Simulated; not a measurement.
**TaN: how the settings move a single-point run**

How sensitive is a single-point run of TaN to its settings? A reference run comes first, then one run with altered input.

Method: reference: DFT, PBE, PAW with the program's default frozen-core files, scalar-relativistic.

1 further run of the same task is left out (it didn't finish). Runs told in other sessions of the task aren't counted.

## Step 1: The structure to begin with

It takes space group R-3m (No. 166, trigonal). Conventional cell: a = 3.066 Å, b = 3.066 Å, c = 7.624 Å, α = 90.00°, β = 90.00°, γ = 120.00°. Around Ta (site symmetry -3m) lie 6 N at 2.18 Å. N (site symmetry -3m) is surrounded by 6 Ta at 2.18 Å.

Coordinates:

```cif
data_structure
_symmetry_space_group_name_H-M 'R-3m:H'
_symmetry_Int_Tables_number 166
_cell_length_a 3.0662
_cell_length_b 3.0662
_cell_length_c 7.6238
_cell_angle_alpha 90.000
_cell_angle_beta 90.000
_cell_angle_gamma 120.000
_cell_volume 62.07
loop_
_atom_site_label
_atom_site_type_symbol
_atom_site_symmetry_multiplicity
_atom_site_Wyckoff_symbol
_atom_site_fract_x
_atom_site_fract_y
_atom_site_fract_z
_atom_site_occupancy
Ta1 Ta 3 b 0.66667 0.33333 0.83333 1
N1 N 3 a 0.00000 0.00000 0.00000 1
```

## Step 2: Reference

input.yaml reads:

```yaml
crystal:
  lattice:
    - [0.02179, 2.189895, 2.189895]
    - [2.189895, 0.02179, 2.189895]
    - [2.189895, 2.189895, 0.02179]
  atoms:
    - { symbol: Ta, position: [0.5, 0.5, 0.5] }
    - { symbol: "N", position: [0.0, 0.0, 0.0] }
kpoints:
  mp_grid: { grid: [9, 9, 9] }
scf:
  occupations: { method: fermi_dirac, width: 0.02 }
hamiltonian:
  xc: pbe
  pseudopotentials: { kind: paw }
output:
  forces: true
  stress: true
  eigenvalues: true
  efg: { contact_densities: true }
```

Launch:

```sh
> dft run input.yaml --threads 1 --pin off --max-ram 2048MiB --backend cpu --events-out ev --progress --plain --runs-dir out
```

Excerpt of the output:

```text
[...]
Basis set: ecut = 420 eV, 411 PW (Γ), exchange–correlation on 48×48×48 points (8 copies of the dense FFT grid, shifted against one another)
[...]
k-points: 85 of 729
[...]
SCF iter   1: F=—  HF=-10317.880506 eV  |F-HF|=—  |Δ(HF+E_count)|=         —  Δρ=2.13e-3  dr2=7.27e-4  ethr=1.77e-3  ⟨swp⟩=6.1  Hψ=5775  notcnv=0
preconditioner: auto → none  [metal: Δε(μ)=0.026 eV  Ē_g=11.337 eV  σ=0.020 eV  W_gap=0.30  n_scr=8 (ndim 8)  ℏωp=25.8 eV  f_vac=0.000  D(μ)=1.28/eV (n_scr^D=14)  sad-step TF]
SCF iter   2: F=—  HF=-10317.881040 eV  |F-HF|=—  |Δ(HF+E_count)|=   5.34e-4  Δρ=1.32e-3  dr2=3.20e-4  ethr=4.04e-6  ⟨swp⟩=2.4  Hψ=2538  notcnv=0
[...]
SCF iter   5: F=—  HF=-10317.881086 eV  |F-HF|=—  |Δ(HF+E_count)|=   8.36e-7  Δρ=3.72e-5  dr2=1.40e-7  ethr=1.59e-8  ⟨swp⟩=2.0  Hψ=1854  notcnv=0
SCF iter   6: F=-10317.881086 eV  HF=-10317.881086 eV  |F-HF|=1.02e-8  |Δ(HF+E_count)|=   5.06e-8  Δρ=1.30e-5  dr2=1.42e-8  ethr=5.56e-10  ⟨swp⟩=4.3  Hψ=3689  notcnv=0
[...]
SCF converged after 6 iterations
Free energy (F): -10317.881086 eV
[...]
E sigma→0 (E₀):  -10317.880325 eV
[...]
Fermi energy:    22.231324 eV
[...]
  P = ⅓ Tr σ = 14.5272 GPa (145.272 kbar)
[...]
```

Run time: 3.3 s. Hardware: 1 thread of Arm Neoverse V1, shared host; peak memory 0.35 GiB.

## Step 3: Changed: ecutwfc 29.4 Ry, xc_grid 3

Edit input.yaml of step 2 so:

```diff
@@ -20 +20,8 @@
   efg: { contact_densities: true }
+  write_density: true
+  write_potential: true
+  elf: true
+  volumetric_format: npy
+basis:
+  ecutwfc: "29.4 Ry"
+  xc_grid: 3
```

Launch:

```sh
> dft run input.yaml --threads 1 --pin off --max-ram 2048MiB --backend cpu --events-out ev --progress --plain --runs-dir out
```

The log of the run, shortened:

```text
Warning: basis.ecutwfc = 400.00737781602356 eV is below the records' recommended 420 eV, and the density's cutoff is lower with it unless basis.ecutrho_ratio is high enough to keep the records' density cutoff: compare with a run at a higher cutoff
Ta: output.efg is read without spin–orbit coupling, which moves field gradients at and beside such atoms by some per cent and up to a factor of two; PAW files take it under magnetization.noncollinear and magnetization.spin_orbit
[...]
Pseudopotentials: kind: paw
Pseudopotential: Ta, paw, valence charge 13, recommended cutoff 420 eV (normal)
Pseudopotential: N, paw, valence charge 5, recommended cutoff 420 eV (normal)
Functional definition: PBE
[...]
Crystal: 2 atoms, lattice volume = 20.690 Å³
Basis set: ecut = 400.00737781602356 eV, 345 PW (Γ), exchange–correlation on 72×72×72 points (27 copies of the dense FFT grid, shifted against one another)
Bands: 13, of which v1, the nominal top of the filled ones, is band 9 counted from 1 (8 counted from 0)
Symmetry: 12 space group operations
Space group: R-3m (ITA 166), of the structure as read, at distance tolerance 2.7e-5 Å
k-points: 85 of 729
[...]
SCF iter   1: F=—  HF=-10317.873488 eV  |F-HF|=—  |Δ(HF+E_count)|=         —  Δρ=2.31e-3  dr2=8.29e-4  ethr=1.77e-3  ⟨swp⟩=6.1  Hψ=5740  notcnv=0
[...]
SCF iter   6: F=-10317.874112 eV  HF=-10317.874112 eV  |F-HF|=7.90e-9  |Δ(HF+E_count)|=   5.73e-8  Δρ=1.17e-5  dr2=1.12e-8  ethr=5.56e-10  ⟨swp⟩=8.0  Hψ=5778  notcnv=0
[...]
SCF converged after 6 iterations
Free energy (F): -10317.874112 eV
[...]
E sigma→0 (E₀):  -10317.873350 eV
Entropy (-TS):   -0.001523 eV (-0.761 meV/atom)
Fermi energy:    22.231190 eV
[...]
--- Forces (eV/Å), atoms counted from 1 ---
  atom   1  Ta     0.00000000     0.00000000     0.00000000
  atom   2  N     -0.00000000     0.00000000     0.00000000
[...]
--- Stress (GPa, compression-positive) ---
       14.521690      -0.849980      -0.849980
       -0.849980      14.521690      -0.849980
       -0.849980      -0.849980      14.521690
  P = ⅓ Tr σ = 14.5217 GPa (145.217 kbar)
--- PAW observables at the nuclei: V_zz in 10²¹ V/m², potentials from the cell's mean, atoms counted from 1 ---
  atom   1  Ta V_zz =    +0.221694   η = 0.0000   by run symmetry: allowed
            electrostatic potential = -14502.479246 V   contact ρ = 8154407.525875 e/Å³
  atom   2  N  V_zz =    +0.130956   η = 0.0000   by run symmetry: allowed
            electrostatic potential = -530.989723 V   contact ρ = 1413.681620 e/Å³
--- Band table (eV; the first three rows and the last of 85) ---
  k-point 0: bands = ["-47.0725", "-13.3369", "-13.3012", "-13.3012", "3.2809", "18.3909", "18.4775", "18.4775", "20.0126", "20.2582", "20.2582", "22.4449", "22.4449"]
[...]
```

Wall time 4 s (1 thread of Arm Neoverse V1, shared host); peak memory 0.37 GiB.

Changing the cutoff and numerical grids moves the energy by +3.5 meV/atom. The log warns that the cutoff is under what these potentials recommend, so the shift holds truncation error.

## Step 4: Side by side

```tsv
run	ending	energy change	pressure (GPa)	gap (eV)	force (eV/Å)	cycles	time
reference	converged	0	14.5	0.00	0.00	6	3.3 s
1: ecutwfc 29.4 Ry, xc_grid 3	converged	+3.5 meV/atom	14.5	0.00	0.00	6	4 s
```

Times don't compare one to one where runs were asked for different outputs or read a saved state (see the inputs); cycles may leave out searches for a lower state.

Residual by cycle in the longest SCF loop of each run; runs are numbered as in the table. The quantity is the density residual dr2, in eV.

```tsv
cycle	reference	run 1
1	7.3e-4	8.3e-4
2	3.2e-4	3.4e-4
3	2.4e-5	2.0e-5
4	2.9e-6	2.3e-6
5	1.4e-7	1.4e-7
6	1.4e-8	1.1e-8
```

Changing the cutoff and numerical grids moves the energy by +3.5 meV/atom. The log warns that the cutoff is under what these potentials recommend, so the shift holds truncation error. Run 1 ran under the cutoff that the potentials recommend, as the log warns, so basis error is mixed into its values. The structure is not at rest: the sound run finds 15 GPa, so these are no properties of the relaxed crystal. 
